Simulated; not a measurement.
# LaAl5Cl: from a guess to a relaxed structure, part 3 of 3

The task: take a trial cell of LaAl5Cl to zero force and stress.

DFT PBE, scalar-relativistic, plane waves, PAW.

**4. Final relaxation**

The end of the coarse run is made exact in the group found at a tolerance of 0.06 Å and reduced to its primitive cell.

input.yaml reads:

```yaml
crystal:
  lattice:
    - [4.9919263273, 0.0, 0.0]
    - [0.0, 4.9919263273, 0.0]
    - [0.0, 0.0, 6.4335424008]
  atoms:
    - { symbol: La, position: [0.0, 0.0, 0.0] }
    - { symbol: Al, position: [0.5, 0.5, 0.0] }
    - { symbol: Al, position: [0.5, 0.0, 0.7045298869] }
    - { symbol: Al, position: [0.0, 0.5, 0.2954701131] }
    - { symbol: Al, position: [0.5, 0.0, 0.2954701131] }
    - { symbol: Al, position: [0.0, 0.5, 0.7045298869] }
    - { symbol: Cl, position: [0.0, 0.0, 0.5] }
basis:
  ecutwfc: 420
kpoints:
  mp_grid: { grid: [8, 8, 6] }
hamiltonian:
  xc: pbe
scf:
  occupations: { method: gaussian, width: 0.1 }
output:
  forces: true
  stress: true
  eigenvalues: true
  write_density: true
  write_potential: true
  elf: true
  volumetric_format: npy
relax:
  adjacent_minimum: "off"
  f_tol: 0.01
  max_steps: 80
  cell: { stress_tol: 0.05 }
```

On the command line:

```
$ dft run input.yaml --threads 1 --pin off --max-ram 2048MiB --backend cpu --events-out ev --progress --plain --runs-dir out
```

Log:

```text
Warning: RAYON_NUM_THREADS=1 ignored (pool sized by the plan → 1); use --threads N
Engine: dft, aarch64-unknown-linux-gnu
Pseudopotentials: kind: paw
Pseudopotential: La, paw, valence charge 11, recommended cutoff 420 eV (normal), La.paw
Pseudopotential: Al, paw, valence charge 3, recommended cutoff 420 eV (normal), Al.paw
Pseudopotential: Cl, paw, valence charge 7, recommended cutoff 420 eV (normal), Cl.paw
Functional definition: PBE
  parameter kappa = 0.804
  parameter beta = 0.06672455060314922
  exchange = pbe_x(kappa = kappa, mu = beta*pi^2/3)
  correlation = pbe_c(beta = beta)
Crystal: 7 atoms, lattice volume = 160.320 Å³
Basis set: ecut = 420 eV, 3145 PW (Γ), exchange–correlation on 72×72×90 points (8 copies of the dense FFT grid, shifted against one another)
Bands: 24, of which v1, the nominal top of the filled ones, is band 17 counted from 1 (16 counted from 0)
Symmetry: 16 space group operations
Space group: P4/mmm (ITA 123), of the structure as read, at distance tolerance 5.4e-5 Å
k-points: 60 of 384
Non-local potential: La, projectors of the file, l = 0: 3, l = 1: 2, l = 2: 2, l = 3: 3
Non-local potential: Al, projectors of the file, l = 0: 2, l = 1: 2, l = 2: 1
Non-local potential: Cl, projectors of the file, l = 0: 2, l = 1: 2, l = 2: 2
PAW form: soft (Blöchl's): semilocal exchange-correlation on the pseudo side does not see the compensation charge
PAW one-centre angular grid: La, 590 points (default); XC on 64 Gauss nodes
PAW one-centre angular grid: Al, 110 points (default); XC on 64 Gauss nodes
PAW one-centre angular grid: Cl, 110 points (default); XC on 64 Gauss nodes
Initial density: superposition of atomic densities (neutral atoms: chi_scale 0, normalization atom), corrected by the library's trained network
Initial wavefunctions: pseudopotential atomic-orbital guess
Functional: x = pbe(κ = 0.804, μ = 0.2195149727645171), c = pbe(β = 0.06672455060314922)
SCF iter   1: F=—  HF=-10015.994525 eV  |F-HF|=—  |Δ(HF+E_count)|=         —  Δρ=3.15e-3  dr2=3.65e-2  ethr=1.77e-3  ⟨swp⟩=6.5  Hψ=7365  notcnv=0
preconditioner: auto → Kerker (q_TF=auto, 2.096 Å⁻¹)  [metal: Δε(μ)=0.011 eV  Ē_g=5.201 eV  σ=0.100 eV  W_gap=0.06  n_scr=28 (ndim 8)  ℏωp=14.1 eV  f_vac=0.000  D(μ)=4.29/eV (n_scr^D=28)]
SCF iter   2: F=—  HF=-10015.988681 eV  |F-HF|=—  |Δ(HF+E_count)|=   5.84e-3  Δρ=1.76e-3  dr2=1.25e-2  ethr=1.10e-4  ⟨swp⟩=1.2  Hψ=1994  notcnv=0  defer=5
SCF iter   3: F=—  HF=-10015.986366 eV  |F-HF|=—  |Δ(HF+E_count)|=   2.32e-3  Δρ=3.66e-4  dr2=5.34e-4  ethr=3.80e-5  ⟨swp⟩=2.4  Hψ=2045  notcnv=0  defer=5
SCF iter   4: F=—  HF=-10015.986272 eV  |F-HF|=—  |Δ(HF+E_count)|=   9.41e-5  Δρ=1.38e-4  dr2=8.58e-5  ethr=1.62e-6  ⟨swp⟩=2.5  Hψ=2237  notcnv=0  defer=5
SCF iter   5: F=—  HF=-10015.986408 eV  |F-HF|=—  |Δ(HF+E_count)|=   1.36e-4  Δρ=4.53e-5  dr2=6.07e-6  ethr=2.60e-7  ⟨swp⟩=2.5  Hψ=2011  notcnv=0  defer=17
SCF iter   6: F=—  HF=-10015.986411 eV  |F-HF|=—  |Δ(HF+E_count)|=   2.92e-6  Δρ=1.43e-5  dr2=7.37e-7  ethr=1.84e-8  ⟨swp⟩=2.5  Hψ=2115  notcnv=0  defer=23
SCF iter   7: F=-10015.986411 eV  HF=-10015.986411 eV  |F-HF|=1.06e-8  |Δ(HF+E_count)|=   2.84e-7  Δρ=4.81e-6  dr2=5.07e-8  ethr=3.03e-10  ⟨swp⟩=14.4  Hψ=11058  notcnv=0
SCF 1 converged in 7 iterations: F = -10015.986411 eV  dr2 = 5.07e-8
relax step   1: F+E_penalty+E_count = -10015.98641134 eV  Δ(F+E_penalty+E_count) = +0.000e0 eV  max|allowed force component| = 3.656e-2 eV/Å  Δτ_max = 0.0000 Å  P = +0.046 GPa  Ω = 160.320 Å³  (7 SCF iters, dr2 threshold 1.00e-7 eV, accepted)
Crystal: 7 atoms, lattice volume = 160.757 Å³
Basis set: ecut = 420 eV, 3161 PW (Γ), exchange–correlation on 72×72×90 points (8 copies of the dense FFT grid, shifted against one another)
Initial density: handed on by an earlier stage of this run
Initial wavefunctions: those handed on with the density
iter 1 solved again at ethr=2.62e-5 eV; its pass at ethr=3.10e-3 eV (dr2=8.66e-3 eV) is discarded
SCF iter   1: F=—  HF=-10016.027744 eV  |F-HF|=—  |Δ(HF+E_count)|=         —  Δρ=1.57e-3  dr2=8.97e-3  ethr=2.62e-5  ⟨swp⟩=1.5  Hψ=10670  notcnv=0
preconditioner: auto → Kerker (q_TF=auto, 2.095 Å⁻¹)  [metal: Δε(μ)=0.005 eV  Ē_g=5.174 eV  σ=0.100 eV  W_gap=0.03  n_scr=28 (ndim 8)  ℏωp=14.0 eV  f_vac=0.000  D(μ)=3.48/eV (n_scr^D=18)]
SCF iter   2: F=—  HF=-10016.026352 eV  |F-HF|=—  |Δ(HF+E_count)|=   1.39e-3  Δρ=9.32e-4  dr2=3.07e-3  ethr=2.62e-5  ⟨swp⟩=1.0  Hψ=1440  notcnv=0
SCF iter   3: F=—  HF=-10016.025688 eV  |F-HF|=—  |Δ(HF+E_count)|=   6.64e-4  Δρ=1.57e-4  dr2=8.21e-5  ethr=9.30e-6  ⟨swp⟩=2.1  Hψ=1858  notcnv=0
SCF iter   4: F=—  HF=-10016.025930 eV  |F-HF|=—  |Δ(HF+E_count)|=   2.42e-4  Δρ=6.20e-5  dr2=1.07e-5  ethr=2.49e-7  ⟨swp⟩=2.4  Hψ=2263  notcnv=0
SCF iter   5: F=—  HF=-10016.025930 eV  |F-HF|=—  |Δ(HF+E_count)|=   9.14e-7  Δρ=1.41e-5  dr2=9.05e-7  ethr=3.26e-8  ⟨swp⟩=2.7  Hψ=2407  notcnv=0
SCF iter   6: F=-10016.025931 eV  HF=-10016.025931 eV  |F-HF|=6.56e-9  |Δ(HF+E_count)|=   2.27e-7  Δρ=4.88e-6  dr2=1.06e-7  ethr=2.12e-9  ⟨swp⟩=11.5  Hψ=11131  notcnv=0
SCF 2 converged in 6 iterations: F = -10016.025931 eV  dr2 = 1.06e-7
relax step   2: F+E_penalty+E_count = -10016.02593071 eV  Δ(F+E_penalty+E_count) = -3.952e-2 eV  max|allowed force component| = 1.844e-2 eV/Å  Δτ_max = 0.0248 Å  P = -0.048 GPa  Ω = 160.757 Å³  energy of the carried Pulay correction = -6.671e-5 eV  (6 SCF iters, dr2 threshold 7.00e-7 eV, accepted)
Crystal: 7 atoms, lattice volume = 160.182 Å³
Basis set: ecut = 420 eV, 3125 PW (Γ), exchange–correlation on 72×72×90 points (8 copies of the dense FFT grid, shifted against one another)
iter 1 solved again at ethr=2.01e-5 eV; its pass at ethr=3.10e-3 eV (dr2=6.62e-3 eV) is discarded
SCF iter   1: F=—  HF=-10016.032353 eV  |F-HF|=—  |Δ(HF+E_count)|=         —  Δρ=1.33e-3  dr2=6.87e-3  ethr=2.01e-5  ⟨swp⟩=1.9  Hψ=11280  notcnv=0
preconditioner: auto → Kerker (q_TF=auto, 2.097 Å⁻¹)  [metal: Δε(μ)=0.001 eV  Ē_g=5.177 eV  σ=0.100 eV  W_gap=0.01  n_scr=28 (ndim 8)  ℏωp=14.1 eV  f_vac=0.000  D(μ)=3.25/eV (n_scr^D=18)]
SCF iter   2: F=—  HF=-10016.031255 eV  |F-HF|=—  |Δ(HF+E_count)|=   1.10e-3  Δρ=7.98e-4  dr2=2.20e-3  ethr=2.01e-5  ⟨swp⟩=1.4  Hψ=1482  notcnv=0
SCF iter   3: F=—  HF=-10016.030785 eV  |F-HF|=—  |Δ(HF+E_count)|=   4.70e-4  Δρ=1.56e-4  dr2=7.56e-5  ethr=6.66e-6  ⟨swp⟩=2.3  Hψ=1943  notcnv=0
SCF iter   4: F=—  HF=-10016.031014 eV  |F-HF|=—  |Δ(HF+E_count)|=   2.28e-4  Δρ=5.88e-5  dr2=1.01e-5  ethr=2.29e-7  ⟨swp⟩=2.3  Hψ=2131  notcnv=0
SCF iter   5: F=—  HF=-10016.031015 eV  |F-HF|=—  |Δ(HF+E_count)|=   1.04e-6  Δρ=1.54e-5  dr2=9.83e-7  ethr=3.07e-8  ⟨swp⟩=2.5  Hψ=2172  notcnv=0
SCF iter   6: F=-10016.031015 eV  HF=-10016.031015 eV  |F-HF|=7.68e-9  |Δ(HF+E_count)|=   2.54e-7  Δρ=6.49e-6  dr2=1.49e-7  ethr=2.12e-9  ⟨swp⟩=12.7  Hψ=11800  notcnv=0
SCF 3 converged in 6 iterations: F = -10016.031015 eV  dr2 = 1.49e-7
relax step   3: F+E_penalty+E_count = -10016.03101506 eV  Δ(F+E_penalty+E_count) = -5.084e-3 eV  max|allowed force component| = 1.716e-4 eV/Å  Δτ_max = 0.0215 Å  P = +0.193 GPa  Ω = 160.182 Å³  energy of the carried Pulay correction = +2.110e-5 eV  (6 SCF iters, dr2 threshold 7.00e-7 eV, accepted)
[... 10 lines left out ...]
relax step   4: F+E_penalty+E_count = -10016.02892998 eV  Δ(F+E_penalty+E_count) = +2.085e-3 eV  max|allowed force component| = 2.831e-2 eV/Å  Δτ_max = 0.0009 Å  P = -0.473 GPa  Ω = 162.645 Å³  energy of the carried Pulay correction = -3.529e-4 eV  (5 SCF iters, dr2 threshold 5.14e-7 eV, rejected (line search))
[... 14 lines left out ...]
relax step   5: F+E_penalty+E_count = -10016.03204855 eV  Δ(F+E_penalty+E_count) = -1.033e-3 eV  max|allowed force component| = 8.044e-3 eV/Å  Δτ_max = 0.0023 Å  P = +0.046 GPa  Ω = 160.666 Å³  energy of the carried Pulay correction = -5.285e-5 eV  (9 SCF iters, accepted)
[... 9 lines left out ...]
relax step   6: F+E_penalty+E_count = -10016.03242007 eV  Δ(F+E_penalty+E_count) = -3.715e-4 eV  max|allowed force component| = 9.896e-4 eV/Å  Δτ_max = 0.0043 Å  P = -0.003 GPa  Ω = 160.797 Å³  energy of the carried Pulay correction = -7.293e-5 eV  (5 SCF iters, dr2 threshold 7.16e-8 eV, accepted)
Initial wavefunctions: pseudopotential atomic-orbital guess (no wavefunctions were taken with the density)
iter 1 solved again at ethr=1.66e-7 eV; its pass at ethr=3.10e-3 eV (dr2=5.48e-5 eV) is discarded
SCF iter   1: F=—  HF=-10016.032535 eV  |F-HF|=—  |Δ(HF+E_count)|=         —  Δρ=2.42e-5  dr2=1.20e-7  ethr=1.66e-7  ⟨swp⟩=3.7  Hψ=11863  notcnv=0
preconditioner: auto → Kerker (q_TF=auto, 2.095 Å⁻¹)  [metal: Δε(μ)=0.035 eV  Ē_g=5.179 eV  σ=0.100 eV  W_gap=0.19  n_scr=28 (ndim 8)  ℏωp=14.0 eV  f_vac=0.000  D(μ)=3.17/eV (n_scr^D=18)]
SCF iter   2: F=—  HF=-10016.032786 eV  |F-HF|=—  |Δ(HF+E_count)|=   2.51e-4  Δρ=1.26e-5  dr2=4.23e-8  ethr=3.65e-10  ⟨swp⟩=2.1  Hψ=2470  notcnv=0
SCF iter   3: F=—  HF=-10016.032787 eV  |F-HF|=—  |Δ(HF+E_count)|=   6.24e-7  Δρ=1.31e-6  dr2=6.00e-9  ethr=1.28e-10  ⟨swp⟩=2.0  Hψ=2137  notcnv=0
SCF iter   4: F=—  HF=-10016.032787 eV  |F-HF|=—  |Δ(HF+E_count)|=   1.03e-9  Δρ=7.83e-7  dr2=2.04e-9  ethr=1.82e-11  ⟨swp⟩=2.1  Hψ=1774  notcnv=0
SCF iter   5: F=—  HF=-10016.032787 eV  |F-HF|=—  |Δ(HF+E_count)|=   1.41e-9  Δρ=2.15e-7  dr2=7.31e-11  ethr=6.18e-12  ⟨swp⟩=2.0  Hψ=2067  notcnv=0
SCF iter   6: F=-10016.032787 eV  HF=-10016.032787 eV  |F-HF|=1.82e-12  |Δ(HF+E_count)|=  2.36e-11  Δρ=1.02e-7  dr2=1.84e-11  ethr=1.00e-12  ⟨swp⟩=6.8  Hψ=6443  notcnv=0
SCF 7 converged in 6 iterations: F = -10016.032787 eV  dr2 = 1.84e-11
relax step   7: F+E_penalty+E_count = -10016.03278701 eV  Δ(F+E_penalty+E_count) = -3.669e-4 eV  max|allowed force component| = 1.058e-3 eV/Å  Δτ_max = 0.0000 Å  P = -0.000 GPa  Ω = 160.797 Å³  stress off target by 1.45e-2 GPa  SCF on the basis re-selected at this cell (its energy is not comparable with the rows above)  (6 SCF iters)
basis re-selected at this cell: Δ(F+E_penalty+E_count) = -3.669e-4 eV, ΔP = +0.003 GPa vs the last step (what re-selecting the basis moved, of the pressure what is left beyond the Pulay correction that the steps carried, after the strain that the cell walked since its last selection, with what the two solves' SCF thresholds leave and, on support functions, any second-order correction that the steps lacked; it is no measure of the basis error at this ecutwfc). This SCF's stress stands 1.45e-2 GPa from its target on what of the cell is left free (relax.cell.stress_tol is 5.00e-2 GPa) and its largest allowed force component is 1.06e-3 eV/Å (relax.f_tol is 1.00e-2 eV/Å): within both
SCF converged after 6 iterations
Free energy (F): -10016.032787 eV
Harris-Foulkes:  -10016.032787 eV  (|F-HF|=1.82e-12)
Internal energy: -10016.016953 eV  (E = F + TS)
E sigma→0 (E₀):  -10016.024870 eV
Entropy (-TS):   -0.015834 eV (-2.262 meV/atom)
Fermi energy:    7.050603 eV
--- Per-component energies (eV) ---
  E_band       = -52.848403
  E_kinetic    = 458.178590
  E_local      = -833.709240  (includes V_loc(G=0)·N_el)
  E_nonlocal   = 178.250856
  E_hartree    = 314.825792
  E_xc         = -439.957213
  E_vxc        = -407.589435  (∫ρ·V_xc dr)
  E_paw        = -8411.427342  (= ΣΔE_a)
  E_vpaw       = -77.630922  (= ΣTr[D̂ρ^β])
  E_aug_tail   = 0.000082  (compensation charges beyond the density's cutoff)
  E_ewald      = -1282.178478
  E_smearing   = -0.015834  (= −TS)
  E_closure    = 0.000000  (closes the sum)
  Σ components = -10016.032787   (vs F -10016.032787, Δ=0.00e0)
--- Forces (eV/Å), atoms counted from 1 ---
  atom   1  La     0.00000000     0.00000000     0.00000000
  atom   2  Al     0.00000000     0.00000000     0.00000000
  atom   3  Al     0.00000000     0.00000000    -0.00105797
  atom   4  Al     0.00000000     0.00000000     0.00105797
  atom   5  Al     0.00000000     0.00000000     0.00105797
  atom   6  Al     0.00000000     0.00000000    -0.00105797
  atom   7  Cl    -0.00000000     0.00000000     0.00000000
  max |Σ_I F_I| component: 4.34e-19 eV/Å
--- Stress (GPa, compression-positive) ---
        0.007130       0.000000       0.000000
        0.000000       0.007130       0.000000
        0.000000       0.000000      -0.014499
  P = ⅓ Tr σ = -0.0001 GPa (-0.001 kbar)
--- Band table (eV; the first three rows and the last of 60) ---
  k-point 0: bands = ["-25.4582", "-10.2702", "-9.5191", "-9.3120", "-9.3120", "-0.4883", "0.8307", "0.8694", "0.8694", "2.2998", "3.5483", "3.8798", "5.5586", "5.7278", "5.7278", "6.0019", "6.0019", "6.2363", "7.4987", "7.9545", "8.8211", "9.0935", "9.0935", "9.1230"]
  k-point 1: bands = ["-25.4580", "-10.4181", "-9.3266", "-9.3114", "-9.3114", "-0.5051", "0.7526", "0.8374", "0.8374", "2.4028", "2.6790", "4.7928", "4.8811", "5.7823", "5.7823", "6.1519", "6.1519", "7.1036", "7.6405", "7.9902", "8.9953", "8.9953", "9.0446", "9.1051"]
  k-point 2: bands = ["-25.4578", "-10.6150", "-9.3104", "-9.3104", "-9.0370", "-0.6057", "0.7760", "0.7760", "0.7849", "1.8184", "2.7099", "3.9250", "5.8670", "5.8670", "6.1125", "6.5421", "6.5421", "7.8036", "8.0694", "8.1248", "8.7270", "8.7270", "9.0615", "9.2361"]
  k-point 59: bands = ["-25.4539", "-10.6326", "-9.3886", "-9.3886", "-8.9000", "-0.4911", "-0.4911", "0.3863", "1.6274", "2.9009", "2.9009", "4.0522", "4.6998", "4.6998", "7.1665", "7.3751", "7.3751", "7.5255", "8.1882", "8.3443", "8.3443", "8.7234", "9.1024", "9.1024"]
--- Relaxed structure (6 steps of the walk, 5 accepted, 1 SCFs on fresh bases) ---
  F+E_penalty+E_count = -10016.03278701 eV   max|allowed force component| = 1.058e-3 eV/Å   (the final SCF, on the basis selected at the relaxed cell)
  cell:  # Å, volume = 160.7974 Å³
    - [5.092184610962204, -1.083974947989233e-33, 0.0]
    - [-9.95487197132969e-34, 5.092184610962204, 0.0]
    - [0.0, 0.0, 6.201129845530755]
  atoms:
    - { symbol: La, position: [8.284827760986844e-36, 3.653290136605373e-36, 9.629906200448857e-21] }
    - { symbol: Al, position: [0.5, 0.5, 9.629906200448857e-21] }
    - { symbol: Al, position: [0.5, 2.202738841113432e-36, 0.7107026151439383] }
    - { symbol: Al, position: [7.682001248574607e-36, 0.5, 0.2892973848560618] }
    - { symbol: Al, position: [0.5, 2.202738841113432e-36, 0.2892973848560618] }
    - { symbol: Al, position: [8.397857732064137e-36, 0.5, 0.7107026151439383] }
    - { symbol: Cl, position: [-2.9542535892880656e-35, -4.5413827664983924e-36, 0.5] }
```

Run time: 1.8 min. Hardware: 1 thread of Arm Neoverse V2, shared host; peak memory 0.52 GiB.

The steps of the relaxation:

```
step  E - E(step 1) (eV/cell)  largest force component (eV/Å)  pressure (GPa)  volume (Å³)
   1                   0.0000                          0.0366            0.05       160.32
   2                  -0.0395                          0.0184           -0.05       160.76
   3                  -0.0446                          0.0002            0.19       160.18
   4                  -0.0425                          0.0283           -0.47       162.65
   5                  -0.0456                          0.0080            0.05       160.67
   6                  -0.0460                          0.0010            0.00       160.80
   7                  -0.0464                          0.0011            0.00       160.80
```

Step 1 is the start. Step 7 repeats the geometry before it on a plane-wave basis chosen anew for that cell, so its energy need not be comparable with the rows above. Step 4 was tried and not accepted.

|  | before | after | change |
| --- | --- | --- | --- |
| a (Å) | 4.992 | 5.092 | +2.0 % |
| b (Å) | 4.992 | 5.092 | +2.0 % |
| c (Å) | 6.434 | 6.201 | -3.6 % |
| volume (Å³/atom) | 22.90 | 22.97 | +0.3 % |
| shortest distance (Å) | 2.632 | 2.613 | -0.7 % |
| space group (0.01 Å) | P4/mmm | P4/mmm | same |

The run keeps the 16 symmetry operations of the start, so it could not have lowered the symmetry.

Density in a lattice plane of the grid's cell (edges 5.09 and 6.20 Å, at 0.000 of the third edge), which holds La and Al and Cl.

Ten even steps from '0' (-0.24 e/Å³) to '9' (1.68 e/Å³):
```
89974221111111224799
99853222222222223589
65432222222222222345
22222222221222222222
21111222111112221111
22221222111112221222
44322222211122222234
98642222222222222468
68963222222222223698
05974222222222224795
68963222222222223698
98642222222222222468
44322222211122222234
22221222111112221222
21111222111112221111
22222222221222222222
65432222222222222345
99853222222222223589
89974221111111224799
88985211111111125898
```
Columns run along the first of these edges and rows up along the second, over one cell in 20 and 20 even steps from the bottom left corner. Atoms in the plane (fractional): La at (0.00, 0.00), Al at (0.50, 0.71), Al at (0.50, 0.29), Cl at (1.00, 0.50).

ELF in the same plane.

Ten even steps from '0' (0.03) to '9' (0.95):
```
13787311344431137873
78885224566654225888
77653246766676423567
22211367521257631122
00001465114115641000
43322354137314532233
88753244201024423578
88885235777775325888
57887325899985237887
14897325899985237984
57887325899985237887
88885235777775325888
88753244201024423578
43322354137314532233
00001465114115641000
22211367521257631122
77653246766676423567
78885224566654225888
13787311344431137873
00587301233321037850
```
Columns run along the first of these edges and rows up along the second, over one cell in 20 and 20 even steps from the bottom left corner. Atoms in the plane (fractional): La at (0.00, 0.00), Al at (0.50, 0.71), Al at (0.50, 0.29), Cl at (1.00, 0.50).

Both are smooth fields of the valence electrons: close to the nuclei they are not physical.

Maxima of ELF outside the ion cores: 0.97 on the Al–Al line, 1.1 Å from Al; 0.86 in the shell around Cl, 0.7 Å from Cl; 0.74 beside Al, off the lines to its neighbours, 1.0 Å from Al.

**5. Summary of results**

This closing draws on all 3 parts. Changes of volume or cell count from the first structure of part 1.

```
                                                              quantity                                                                      value
                                symmetry at the end (tolerance 0.05 Å)                                               space group P4/mmm (No. 123)
                                                     conventional cell  a = 5.092 Å, b = 5.092 Å, c = 6.201 Å, α = 90.00°, β = 90.00°, γ = 90.00°
                                                                volume                                                              22.97 Å³/atom
energy over the elements (uncorrected; H, N, O, F and Cl as molecules)                                                              +0.15 eV/atom
                                                       gap on the mesh                                                               none (metal)
```

In words: The space group P4/mmm (No. 123) is kept, and the volume per atom grows by 21.9 % from the first guess. With a positive formation energy it can't be a ground state. No finished test with a distortion of lower symmetry is shown, so the end may be a saddle point. Spin-orbit coupling is left out for La. The final runs have no spin polarisation, so no magnetic state was tried and one may lie lower.
